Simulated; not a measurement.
# NiO (Fm-3m): energies of magnetic orders, part 2 of 4

Which of a few magnetic orders of NiO (Fm-3m) is lowest at one geometry?

DFT PBE+U (U_eff = 6.2 eV on Ni 3d), scalar-relativistic, plane waves, PAW. Earlier steps stand in the parts before.

## (3) Antiferromagnetic, propagation vector (1, 0, 0)

input.yaml

```yaml
crystal:
  lattice:
    - [0.0, 2.1337896542, -2.1337896542]
    - [0.0, 2.1337896542, 2.1337896542]
    - [4.2675793084, 0.0, 0.0]
  atoms:
    - { symbol: Ni, position: [0.0, 0.0, 0.0], spin: 2.0 }
    - { symbol: O, position: [0.0, 1.0, 0.5] }
    - { symbol: Ni, position: [0.5, 0.5, 0.5], spin: -2.0 }
    - { symbol: O, position: [0.5, 1.5, 1.0] }
basis:
  ecutwfc: 420
  ecutrho_ratio: 4
kpoints:
  mp_grid: { grid: [8, 8, 6] }
hamiltonian:
  xc: pbe
  hubbard: { sites: [{ species: Ni, l: d, u_eff: 6.2 }] }
scf:
  occupations: { method: gaussian, width: 0.05 }
  lower_state_search: "off"
output:
  forces: true
  stress: true
  eigenvalues: true
  populations: true
  hubbard: { sites: [{ species: Ni, l: d }] }
magnetization:
  spin_polarized: true
checkpoint:
  read: start.run
  write: ck
  compress: false
  write_wavefunctions: false
  write_every: 100000
```

start.run holds the state that an earlier run reached from these same starting moments.

Run with:

```bash
$ dft run input.yaml --threads 2 --pin off --max-ram 5120MiB --backend cpu --events-out ev --progress --plain --runs-dir out
```

The program printed:

```text
Warning: RAYON_NUM_THREADS=2 ignored (pool sized by the plan → 2); use --threads N
Ni: projections on atomic orbitals take those of the free atom [Ne] 3s2 3p6 3d8 4s2, of charge +0.00 (hamiltonian.pseudopotentials.projection_atoms); the dataset's partial waves leave at most 1.6e-6 of an orbital's norm unspanned inside its sphere
O: projections on atomic orbitals take those of the free atom [He] 2s2 2p4, of charge +0.00 (hamiltonian.pseudopotentials.projection_atoms); the dataset's partial waves leave at most 1.9e-8 of an orbital's norm unspanned inside its sphere
Engine: dft, x86_64-unknown-linux-gnu
Pseudopotentials: kind: paw
Pseudopotential: Ni, paw, valence charge 18, recommended cutoff 420 eV (normal), Ni.paw
Pseudopotential: O, paw, valence charge 6, recommended cutoff 420 eV (normal), O.paw
Functional definition: PBE
  parameter kappa = 0.804
  parameter beta = 0.06672455060314922
  exchange = pbe_x(kappa = kappa, mu = beta*pi^2/3)
  correlation = pbe_c(beta = beta)
Crystal: 4 atoms, lattice volume = 38.861 Å³
Basis set: ecut = 420 eV, 727 PW (Γ), exchange–correlation on 48×48×60 points (8 copies of the dense FFT grid, shifted against one another)
Bands: 32, of which v1, the nominal top of the filled ones, is band 24 counted from 1 (23 counted from 0)
Symmetry: 16 space group operations
Space group: P4/mmm (ITA 123), of the structure as read, at distance tolerance 3.4e-5 Å
Magnetic group: BNS 123.350 (UNI 1010), of the structure as read, at distance tolerance 3.4e-5 Å
k-points: 60 of 384
Non-local potential: Ni, projectors of the file, l = 0: 3, l = 1: 2, l = 2: 3, l = 3: 1
Non-local potential: O, projectors of the file, l = 0: 2, l = 1: 2, l = 2: 1
PAW form: soft (Blöchl's): semilocal exchange-correlation on the pseudo side does not see the compensation charge
PAW one-centre angular grid: Ni, 590 points (default); XC on 64 Gauss nodes
PAW one-centre angular grid: O, 110 points (default); XC on 64 Gauss nodes
Initial density: read from a saved state, or passed on in memory by an earlier SCF of this step, an earlier step, the calling program or the single point that the run made first
Stability of the state it starts from, as read at its close in the collinear treatment: not read negative (Ritz values of 1 − χ₀K, real part plus size of imaginary part, from 0.86 to 0.88, by its mixing steps under the symmetry group of the SCF that read it); its run was given moments
Starting moments: Σ|m| = 4 μB on 2 of 4 sites; this step starts from the density that it was given
Initial wavefunctions: pseudopotential atomic-orbital guess
Functional: x = pbe(κ = 0.804, μ = 0.2195149727645171), c = pbe(β = 0.06672455060314922)
the translation (0.5, 0.5, 0.5) carries every atom to within crystal.symmetry.tolerance of an atom of its element with the starting moment reversed, but both spin channels are solved: the run starts from a saved state that isn't shown to keep it, or this solve from the single point that its walk made first
iter 1 solved again at ethr=6.11e-8 eV; its pass at ethr=3.10e-3 eV (dr2=2.93e-5 eV) is discarded
SCF iter   1: F=—  HF=-12809.437634 eV  |F-HF|=—  |Δ(HF+E_count)|=         —  Δρ=2.42e-4 (↑2.42e-4 ↓2.42e-4)  dr2=4.22e-5  dr2_m=8.32e-6  M=0.000 μB ∫|m|=3.829 μB  β_m=0.30  ethr=6.11e-8  ⟨swp⟩=3.0  Hψ=24689  notcnv=0
preconditioner: auto → none  [insulator: Δε(μ)=2.002 eV  Ē_g=14.549 eV  σ=0.050 eV  W_gap=1.00  n_scr=14 (ndim 8)  ℏωp=33.7 eV  f_vac=0.000  D(μ)=0.00/eV (n_scr^D=0)  ε∞_Penn≈6.4]
SCF iter   2: F=—  HF=-12809.437630 eV  |F-HF|=—  |Δ(HF+E_count)|=   3.86e-6  Δρ=1.38e-4 (↑1.38e-4 ↓1.38e-4)  dr2=3.35e-6  dr2_m=3.85e-6  M=0.000 μB ∫|m|=3.829 μB  β_m=0.33  ethr=6.11e-8  ⟨swp⟩=2.0  Hψ=5446  notcnv=0
SCF iter   3: F=—  HF=-12809.437633 eV  |F-HF|=—  |Δ(HF+E_count)|=   2.12e-6  Δρ=1.00e-4 (↑1.00e-4 ↓1.00e-4)  dr2=1.52e-6  dr2_m=2.44e-6  M=0.000 μB ∫|m|=3.829 μB  β_m=0.48  ethr=6.99e-9  ⟨swp⟩=2.4  Hψ=5567  notcnv=0
SCF iter   4: F=—  HF=-12809.437636 eV  |F-HF|=—  |Δ(HF+E_count)|=   3.16e-6  Δρ=3.22e-5 (↑3.22e-5 ↓3.22e-5)  dr2=1.72e-7  dr2_m=2.63e-7  M=0.000 μB ∫|m|=3.829 μB  β_m=0.51  ethr=3.17e-9  ⟨swp⟩=2.0  Hψ=5645  notcnv=0
SCF iter   5: F=-12809.437636 eV  HF=-12809.437636 eV  |F-HF|=5.85e-9  |Δ(HF+E_count)|=   2.45e-7  Δρ=9.27e-6 (↑9.27e-6 ↓9.27e-6)  dr2=9.43e-9  dr2_m=2.40e-8  M=0.000 μB ∫|m|=3.828 μB  ethr=2.08e-10  ⟨swp⟩=5.0  Hψ=15985  notcnv=0
SCF 1 converged in 5 iterations: F = -12809.437636 eV  dr2 = 9.43e-9
SCF converged after 5 iterations
Magnetization: 0.0000 μB (24.0000 up, 24.0000 down)
Absolute magnetization: 3.8347 μB (∫|ρ↑−ρ↓|, with the PAW one-centre terms)
Spin contamination: 2.0023 ħ² per cell (⟨S²⟩ above its minimum at these occupations)
Per-site moments (μB) at R_I (Å): [(1.7436288571998244, 0.8801882323575), (-0.0651931080080413, 0.8801882323575), (-1.7436288674615206, 0.8801882323575), (0.06519311353964145, 0.8801882323575)]
Free energy (F): -12809.437636 eV
Harris-Foulkes:  -12809.437636 eV  (|F-HF|=5.85e-9)
Internal energy: -12809.437636 eV  (E = F + TS)
E sigma→0 (E₀):  -12809.437636 eV
Fermi energy:    13.520288 eV
--- Per-component energies (eV) ---
  E_band       = -772.197271
  E_kinetic    = 895.661952
  E_local      = -8188.647983  (includes V_loc(G=0)·N_el)
  E_nonlocal   = 1378.846934
  E_hartree    = 3355.342891
  E_xc         = -310.977547
  E_vxc        = -398.741449  (∫ρ·V_xc dr)
  E_hubbard    = 1.405823  (on-site DFT+U / exact-exchange correction)
  E_vhub       = -48.201379  (the Hubbard potential's part of the band-sum identity)
  E_paw        = -3577.570480  (= ΣΔE_a)
  E_vpaw       = -1121.807436  (= ΣTr[D̂ρ^β])
  E_aug_tail   = 0.005606  (compensation charges beyond the density's cutoff)
  E_ewald      = -6363.504833
  E_smearing   = -0.000000  (= −TS)
  E_closure    = -0.000000  (closes the sum)
  Σ components = -12809.437636   (vs F -12809.437636, Δ=0.00e0)
--- Forces (eV/Å), atoms counted from 1 ---
  atom   1  Ni     0.00000000     0.00000000     0.00000000
  atom   2  O      0.00000000     0.00000000     0.00000000
  atom   3  Ni     0.00000000    -0.00000000     0.00000000
  atom   4  O      0.00000000     0.00000000     0.00000000
  max |Σ_I F_I| component: 3.94e-31 eV/Å
--- Stress (GPa, compression-positive) ---
        0.141734       0.000000       0.000000
        0.000000       0.174508       0.000000
        0.000000       0.000000       0.174508
  P = ⅓ Tr σ = 0.1636 GPa (1.636 kbar)
--- Band table (eV; the first three rows and the last of 120) ---
  k-point 0 ↑: bands = ["-92.1713", "-89.9121", "-52.5374", "-52.5297", "-52.5297", "-50.3298", "-50.3228", "-50.3228", "-6.0365", "-4.7520", "6.1930", "6.3764", "6.5835", "7.0963", "7.0963", "7.1707", "7.5818", "8.4556", "8.4556", "9.7956", "9.7956", "11.1215", "11.1301", "11.1301", "14.5218", "14.9676", "15.1404", "18.9118", "23.6866", "24.9894", "29.2069", "29.2069"]
  k-point 1 ↑: bands = ["-92.1713", "-89.9120", "-52.5374", "-52.5297", "-52.5297", "-50.3299", "-50.3229", "-50.3229", "-5.9396", "-4.8153", "5.9772", "6.1935", "6.4035", "7.0811", "7.0811", "7.5528", "7.6845", "8.2925", "8.2925", "10.0318", "10.0318", "10.6109", "11.1220", "11.1220", "14.9663", "15.0221", "15.5491", "19.1399", "23.6360", "25.1290", "28.9955", "29.1302"]
  k-point 2 ↑: bands = ["-92.1714", "-89.9119", "-52.5374", "-52.5297", "-52.5297", "-50.3300", "-50.3229", "-50.3229", "-5.6837", "-5.0044", "5.3611", "6.1945", "6.4623", "7.0525", "7.0525", "7.4902", "8.0488", "8.0488", "8.0513", "9.9806", "10.4722", "10.4722", "11.0567", "11.0567", "14.9643", "15.2115", "17.0622", "19.3843", "23.9942", "25.5580", "27.4579", "28.6535"]
  k-point 59 ↓: bands = ["-92.1701", "-89.9107", "-52.5397", "-52.5397", "-52.5357", "-50.3342", "-50.3342", "-50.3284", "-4.8690", "-4.3902", "5.3618", "6.2276", "6.2276", "6.7794", "6.7794", "6.9458", "7.6631", "8.7575", "8.8913", "9.3567", "9.3567", "9.6247", "9.6247", "10.4572", "15.3860", "15.8739", "21.0140", "21.6120", "23.6518", "23.6518", "23.7528", "23.7528"]
Occupation matrices written to <dir>
--- Löwdin populations: 4 sites ---
  site symbol       q [e]    m [muB]
     0     Ni     16.7730     1.7559
     1      O      7.1008    -0.0839
     2     Ni     16.7730    -1.7559
     3      O      7.1008     0.0839
  spilling = 0.005258 (of n_electrons = 48.000000)
--- Occupation matrices: 2 shells (run DFT+U table (all-electron-ortho-atomic); ε = 3.19e-3) ---
  Ni0 d_3D: site group Oh (m-3m); on the run's cell D4h (4/mmm)
  Ni0 d_3D up     Tr n = 4.9922  λ = 0.998 0.998 0.999 0.999 0.999  [5× z2 0.20 (T2g 0.60) T2g(0.60)/Eg(0.40)]
  Ni0 d_3D dn     Tr n = 3.2357  λ = 0.120 0.122 0.998 0.998 0.998  [2× z2 0.50 (Eg 1.00) Eg(1.00)/A1g(0.50) | 3× xz 0.33 (T2g 1.00) T2g(1.00)/Eg(0.67)]
  Ni2 d_3D: site group Oh (m-3m); on the run's cell D4h (4/mmm)
  Ni2 d_3D up     Tr n = 3.2357  λ = 0.120 0.122 0.998 0.998 0.998  [2× z2 0.50 (Eg 1.00) Eg(1.00)/A1g(0.50) | 3× xz 0.33 (T2g 1.00) T2g(1.00)/Eg(0.67)]
  Ni2 d_3D dn     Tr n = 4.9922  λ = 0.998 0.998 0.999 0.999 0.999  [5× z2 0.20 (T2g 0.60) T2g(0.60)/Eg(0.40)]
  Tr n, λ and their labels are of the run-group-symmetrised matrices; stabiliser: 32 of 64 elements of G0×{1,Θ} (closed), max defect 6.9e-9 at τ = 6.8e-4
```

Run time: 11 s. Hardware: 2 threads of Intel Xeon at 2.50GHz (Skylake/Cascade Lake), shared host; peak memory 0.48 GiB.

Result: volume 9.715 Å³/atom, pressure 0.16 GPa, mesh gap 2.00 eV, moments in the atoms' spheres Ni 1.74, -1.74; O -0.07, 0.07 μB.

In this order, neighbours among magnetic atoms: 4 of 12 parallel, 6 of 6 parallel (shell by shell, nearest first).

## (4) Coarse mesh, to find the state of the open shells

input.yaml

```yaml
crystal:
  lattice:
    - [-2.1337896542, -2.1337896542, 4.2675793084]
    - [-4.2675793084, -2.1337896542, 2.1337896542]
    - [-2.1337896542, -4.2675793084, 2.1337896542]
  atoms:
    - { symbol: Ni, position: [0.0, 0.0, 0.0], spin: 2.0 }
    - { symbol: O, position: [1.25, -0.75, -0.75] }
    - { symbol: Ni, position: [0.5, 0.5, 0.5], spin: -2.0 }
    - { symbol: O, position: [1.75, -0.25, -0.25] }
basis:
  ecutwfc: 420
  ecutrho_ratio: 4
kpoints:
  mp_grid: { grid: [5, 5, 5] }
hamiltonian:
  xc: pbe
  hubbard: { sites: [{ species: Ni, l: d, u_eff: 6.2 }] }
scf:
  occupations: { method: gaussian, width: 0.05 }
output:
  forces: true
  stress: true
  eigenvalues: true
  populations: true
  hubbard: { sites: [{ species: Ni, l: d }] }
magnetization:
  spin_polarized: true
```

Run with:

```bash
$ dft run input.yaml --threads 2 --pin off --max-ram 5120MiB --backend cpu --events-out ev --progress --plain --runs-dir out
```

The program printed:

```text
Warning: RAYON_NUM_THREADS=2 ignored (pool sized by the plan → 2); use --threads N
basis.fft_grid_basis auto: the FFT boxes are laid along the combinations [[1, 0, -1], [0, 1, -1], [0, 0, 1]] of the cell's own vectors, 3.018, 3.018 and 5.227 Å long. The dense box has 24×24×36 points. Along the cell's own vectors, as sized, it would have 36×36×36, 2.25 times as many. Of the 12 symmetry operations that the crystal satisfies within crystal.symmetry.tolerance (time reversal apart; of a slab, those that keep its plane) the dense box along the cell's own vectors carries 12, and the one as laid loses 8 of those. basis.fft_grid_basis: typed keeps the cell's own vectors: state it where this run's energies or levels are differenced outside the engine with another run's, or held beside a run that keeps those vectors.
Ni: projections on atomic orbitals take those of the free atom [Ne] 3s2 3p6 3d8 4s2, of charge +0.00 (hamiltonian.pseudopotentials.projection_atoms); the dataset's partial waves leave at most 1.6e-6 of an orbital's norm unspanned inside its sphere
O: projections on atomic orbitals take those of the free atom [He] 2s2 2p4, of charge +0.00 (hamiltonian.pseudopotentials.projection_atoms); the dataset's partial waves leave at most 1.9e-8 of an orbital's norm unspanned inside its sphere
[... 9 set-up lines as earlier in the session ...]
Crystal: 4 atoms, lattice volume = 38.861 Å³
Basis set: ecut = 420 eV, 731 PW (Γ), FFT grids on a1−a3, a2−a3, a3, exchange–correlation on 48×48×72 points (8 copies of the dense FFT grid, shifted against one another)
Bands: 32, of which v1, the nominal top of the filled ones, is band 24 counted from 1 (23 counted from 0)
Symmetry: 12 space group operations
Space group: R-3m (ITA 166), of the structure as read, at distance tolerance 3.4e-5 Å
Magnetic group: BNS 166.102 (UNI 1332), of the structure as read, at distance tolerance 3.4e-5 Å
k-points: 19 of 125
[... 6 set-up lines as earlier in the session ...]
Starting moments: Σ|m| = 4 μB on 2 of 4 sites
Starting magnetic order: antiferromagnet; a translation exchanges its spin sublattices: spin-degenerate at every k-point
[... 2 set-up lines as earlier in the session ...]
SCF iter   1: F=—  HF=-12812.300837 eV  |F-HF|=—  |Δ(HF+E_count)|=         —  Δρ=2.92e-1 (↑2.92e-1 ↓2.92e-1)  dr2=7.14e1  dr2_m=9.65e0  M=0.000 μB ∫|m|=0.875 μB  β_m=0.30  ethr=3.10e-3  ⟨swp⟩=5.4  Hψ=2208  notcnv=0  defer=4
preconditioner: auto → none  [insulator: Δε(μ)=0.062 eV  Ē_g=14.460 eV  σ=0.050 eV  W_gap=0.60  n_scr=16 (ndim 8)  ℏωp=33.7 eV  f_vac=0.000  D(μ)=3.40/eV (n_scr^D=36)  ε∞_Penn≈6.4]
SCF iter   2: F=—  HF=-12814.457353 eV  |F-HF|=—  |Δ(HF+E_count)|=    2.16e0  Δρ=2.12e-1 (↑2.12e-1 ↓2.12e-1)  dr2=4.40e1  dr2_m=1.69e0  M=0.000 μB ∫|m|=3.898 μB  β_m=1.00  ethr=3.10e-3  ⟨swp⟩=4.1  Hψ=1681  notcnv=0  defer=45
preconditioner: auto → Kerker (q_TF=auto, 2.826 Å⁻¹)  [metal: Δε(μ)=0.020 eV  Ē_g=13.250 eV  σ=0.050 eV  W_gap=0.22  n_scr=16 (ndim 8)  ℏωp=33.7 eV  f_vac=0.000  D(μ)=9.60/eV (n_scr^D=202)]
spin=Collinear: Kerker preconditioning applied to the charge; magnetization (m = ρ↑ − ρ↓) channel mixes plain (no charge-response kernel on spin).
SCF iter   3: F=—  HF=-12807.198049 eV  |F-HF|=—  |Δ(HF+E_count)|=    7.26e0  Δρ=6.75e-2 (↑6.75e-2 ↓6.75e-2)  dr2=4.23e0  dr2_m=7.52e-2  M=0.000 μB ∫|m|=3.573 μB  β_m=0.30  ethr=3.10e-3  ⟨swp⟩=4.0  Hψ=1438  notcnv=0  defer=61
SCF iter   4: F=—  HF=-12814.241611 eV  |F-HF|=—  |Δ(HF+E_count)|=    7.04e0  Δρ=2.40e-1 (↑2.40e-1 ↓2.40e-1)  dr2=5.18e1  dr2_m=5.58e0  M=0.000 μB ∫|m|=1.634 μB  β_m=0.30  ethr=3.10e-3  ⟨swp⟩=4.0  Hψ=1433  notcnv=0  defer=74
SCF iter   5: F=—  HF=-12807.927187 eV  |F-HF|=—  |Δ(HF+E_count)|=    6.31e0  Δρ=2.72e-2 (↑2.72e-2 ↓2.72e-2)  dr2=2.93e-1  dr2_m=1.56e-1  M=0.000 μB ∫|m|=3.336 μB  β_m=1.00  ethr=3.10e-3  ⟨swp⟩=3.5  Hψ=1408  notcnv=0  defer=56
SCF iter   6: F=—  HF=-12808.660585 eV  |F-HF|=—  |Δ(HF+E_count)|=   7.33e-1  Δρ=3.06e-2 (↑3.06e-2 ↓3.06e-2)  dr2=1.01e0  dr2_m=4.52e-2  M=0.000 μB ∫|m|=3.519 μB  β_m=1.00  ethr=6.11e-4  ⟨swp⟩=2.0  Hψ=842  notcnv=0  defer=70
SCF iter   7: F=—  HF=-12809.038990 eV  |F-HF|=—  |Δ(HF+E_count)|=   3.78e-1  Δρ=1.97e-2 (↑1.97e-2 ↓1.97e-2)  dr2=5.11e-1  dr2_m=2.98e-3  M=0.000 μB ∫|m|=3.555 μB  β_m=1.00  ethr=6.11e-4  ⟨swp⟩=2.2  Hψ=876  notcnv=0  defer=70
SCF iter   8: F=—  HF=-12809.271976 eV  |F-HF|=—  |Δ(HF+E_count)|=   2.33e-1  Δρ=1.05e-2 (↑1.05e-2 ↓1.05e-2)  dr2=1.47e-1  dr2_m=3.40e-4  M=0.000 μB ∫|m|=3.560 μB  β_m=0.30  ethr=6.11e-4  ⟨swp⟩=2.1  Hψ=784  notcnv=0  defer=70
Mixer restart at iter 8: flushing history
spin-set hold released at iteration 8 (site moments contracting): the magnetisation degrees of freedom join the quasi-Newton model from the next iteration; the mixer history was flushed
SCF iter   9: F=—  HF=-12809.428903 eV  |F-HF|=—  |Δ(HF+E_count)|=   1.57e-1  Δρ=6.31e-3 (↑6.31e-3 ↓6.31e-3)  dr2=5.66e-2  dr2_m=1.36e-3  M=0.000 μB ∫|m|=3.574 μB  β_m=0.65  ethr=3.06e-4  ⟨swp⟩=2.1  Hψ=853  notcnv=0  defer=71
SCF iter  10: F=—  HF=-12809.624026 eV  |F-HF|=—  |Δ(HF+E_count)|=   1.95e-1  Δρ=6.93e-3 (↑6.93e-3 ↓6.93e-3)  dr2=4.67e-2  dr2_m=4.82e-3  M=0.000 μB ∫|m|=3.642 μB  β_m=0.62  ethr=1.18e-4  ⟨swp⟩=2.2  Hψ=1102  notcnv=0  defer=71
SCF iter  11: F=—  HF=-12809.615205 eV  |F-HF|=—  |Δ(HF+E_count)|=   8.82e-3  Δρ=1.96e-3 (↑1.96e-3 ↓1.96e-3)  dr2=1.67e-3  dr2_m=6.12e-4  M=0.000 μB ∫|m|=3.639 μB  β_m=0.79  ethr=9.74e-5  ⟨swp⟩=2.1  Hψ=1074  notcnv=0  defer=71
SCF iter  12: F=—  HF=-12809.616235 eV  |F-HF|=—  |Δ(HF+E_count)|=   1.03e-3  Δρ=5.35e-4 (↑5.35e-4 ↓5.35e-4)  dr2=1.42e-4  dr2_m=6.55e-6  M=0.000 μB ∫|m|=3.633 μB  β_m=0.90  ethr=3.48e-6  ⟨swp⟩=2.0  Hψ=966  notcnv=0  defer=71
SCF iter  13: F=—  HF=-12809.616316 eV  |F-HF|=—  |Δ(HF+E_count)|=   8.16e-5  Δρ=1.55e-4 (↑1.55e-4 ↓1.55e-4)  dr2=1.30e-5  dr2_m=7.21e-7  M=0.000 μB ∫|m|=3.632 μB  β_m=0.93  ethr=2.96e-7  ⟨swp⟩=2.0  Hψ=803  notcnv=0  defer=71
SCF iter  14: F=—  HF=-12809.616317 eV  |F-HF|=—  |Δ(HF+E_count)|=   9.32e-7  Δρ=6.67e-5 (↑6.67e-5 ↓6.67e-5)  dr2=2.37e-6  dr2_m=3.22e-7  M=0.000 μB ∫|m|=3.632 μB  β_m=0.96  ethr=2.71e-8  ⟨swp⟩=2.0  Hψ=993  notcnv=0  defer=71
SCF iter  15: F=—  HF=-12809.616318 eV  |F-HF|=—  |Δ(HF+E_count)|=   7.13e-7  Δρ=3.84e-5 (↑3.84e-5 ↓3.84e-5)  dr2=7.52e-7  dr2_m=1.81e-7  M=0.000 μB ∫|m|=3.632 μB  β_m=0.98  ethr=4.93e-9  ⟨swp⟩=2.0  Hψ=841  notcnv=0  defer=71
SCF iter  16: F=—  HF=-12809.616319 eV  |F-HF|=—  |Δ(HF+E_count)|=   8.10e-7  Δρ=1.60e-5 (↑1.60e-5 ↓1.60e-5)  dr2=1.88e-7  dr2_m=2.42e-8  M=0.000 μB ∫|m|=3.632 μB  β_m=0.99  ethr=1.57e-9  ⟨swp⟩=2.0  Hψ=922  notcnv=0  defer=71
SCF iter  17: F=-12809.616319 eV  HF=-12809.616319 eV  |F-HF|=1.44e-8  |Δ(HF+E_count)|=   7.08e-8  Δρ=5.48e-6 (↑5.48e-6 ↓5.48e-6)  dr2=2.54e-8  dr2_m=2.67e-9  M=0.000 μB ∫|m|=3.632 μB  ethr=2.08e-10  ⟨swp⟩=9.5  Hψ=2509  notcnv=0
SCF 1 converged in 17 iterations: F = -12809.616319 eV  dr2 = 2.54e-8
[... 1 set-up line as earlier in the session ...]
k-points: 39 of 125
[... 1 line left out ...]
Starting moments: Σ|m| = 4 μB on 2 of 4 sites; this step starts from the density that it was given
[... 1 line left out ...]
the translation (0.5, 0.5, 0.5) carries every atom to within crystal.symmetry.tolerance of an atom of its element with the starting moment reversed, but both spin channels are solved: the run starts from a saved state that isn't shown to keep it, or this solve from the single point that its walk made first
[... 3 lines left out ...]
SCF converged after 17 iterations
Magnetization: 0.0000 μB (24.0000 up, 24.0000 down)
Absolute magnetization: 3.6295 μB (∫|ρ↑−ρ↓|, with the PAW one-centre terms)
Spin contamination: 1.9354 ħ² per cell (⟨S²⟩ above its minimum at these occupations)
Per-site moments (μB) at R_I (Å): [(1.689077118147964, 0.8801882323575), (1.179129164848391e-16, 0.8801882323575), (-1.689077118147964, 0.8801882323575), (-1.0557819481117836e-16, 0.8801882323575)]
Free energy (F): -12809.616319 eV
Harris-Foulkes:  -12809.616319 eV  (|F-HF|=1.44e-8)
Internal energy: -12809.616319 eV  (E = F + TS)
E sigma→0 (E₀):  -12809.616319 eV
Fermi energy:    13.148220 eV
--- Per-component energies (eV) ---
  E_band       = -769.323651
  E_kinetic    = 896.253601
  E_local      = -8193.862684  (includes V_loc(G=0)·N_el)
  E_nonlocal   = 1379.914223
  E_hartree    = 3359.704093
  E_xc         = -310.931421
  E_vxc        = -398.680640  (∫ρ·V_xc dr)
  E_hubbard    = 1.618508  (on-site DFT+U / exact-exchange correction)
  E_vhub       = -47.989644  (the Hubbard potential's part of the band-sum identity)
  E_paw        = -3578.813389  (= ΣΔE_a)
  E_vpaw       = -1124.356893  (= ΣTr[D̂ρ^β])
  E_aug_tail   = 0.005583  (compensation charges beyond the density's cutoff)
  E_ewald      = -6363.504833
  E_smearing   = -0.000000  (= −TS)
  E_closure    = 0.000000  (closes the sum)
  Σ components = -12809.616319   (vs F -12809.616319, Δ=0.00e0)
--- Forces (eV/Å), atoms counted from 1 ---
  atom   1  Ni     0.00000000     0.00000000    -0.00000000
  atom   2  O      0.00000000     0.00000000    -0.00000000
  atom   3  Ni    -0.00000000    -0.00000000    -0.00000000
  atom   4  O     -0.00000000    -0.00000000     0.00000000
  max |Σ_I F_I| component: 4.04e-28 eV/Å
--- Stress (GPa, compression-positive) ---
       -2.089980      -0.082924       0.082924
       -0.082924      -2.089980       0.082924
        0.082924       0.082924      -2.089980
  P = ⅓ Tr σ = -2.0900 GPa (-20.900 kbar)
--- Band table (eV; the first three rows and the last of 38) ---
[... 4 lines left out ...]
Occupation matrices written to <dir>
--- Löwdin populations: 4 sites ---
  site symbol       q [e]    m [muB]
     0     Ni     16.8016     1.6886
     1      O      7.0764    -0.0000
     2     Ni     16.8016    -1.6886
     3      O      7.0764    -0.0000
  spilling = 0.005082 (of n_electrons = 48.000000)
--- Occupation matrices: 2 shells (run DFT+U table (all-electron-ortho-atomic); ε = 5.48e-3) ---
  Ni0 d_3D: site group Oh (m-3m); on the run's cell D3d (-3m)
  Ni0 d_3D up     Tr n = 4.9878  λ = 0.996 0.996 0.999 0.999 0.999  [5× z2 0.20 (T2g 0.60) T2g(0.60)/Eg(0.80)]
  Ni0 d_3D dn     Tr n = 3.2745  λ = 0.141 0.141 0.998 0.998 0.998  [2× z2 0.50 (Eg 1.00) Eg(1.00)/Eg(1.00) | 3× xz 0.33 (T2g 1.00) T2g(1.00)/Eg(0.67)]
  Ni2 d_3D: site group Oh (m-3m); on the run's cell D3d (-3m)
  Ni2 d_3D up     Tr n = 3.2745  λ = 0.141 0.141 0.998 0.998 0.998  [2× z2 0.50 (Eg 1.00) Eg(1.00)/Eg(1.00) | 3× xz 0.33 (T2g 1.00) T2g(1.00)/Eg(0.67)]
  Ni2 d_3D dn     Tr n = 4.9878  λ = 0.996 0.996 0.999 0.999 0.999  [5× z2 0.20 (T2g 0.60) T2g(0.60)/Eg(0.80)]
  Tr n, λ and their labels are of the run-group-symmetrised matrices; stabiliser: 24 of 48 elements of G0×{1,Θ} (closed), max defect 3.4e-15 at τ = 1.2e-3
```

Wall time 8.9 s (2 threads of Intel Xeon at 2.50GHz (Skylake/Cascade Lake), shared host); peak memory 0.51 GiB.

Result: volume 9.715 Å³/atom, pressure -2.09 GPa, mesh gap 2.73 eV, moments in the atoms' spheres Ni 1.69, -1.69 μB.

(Part 2 of 4 ends here.)
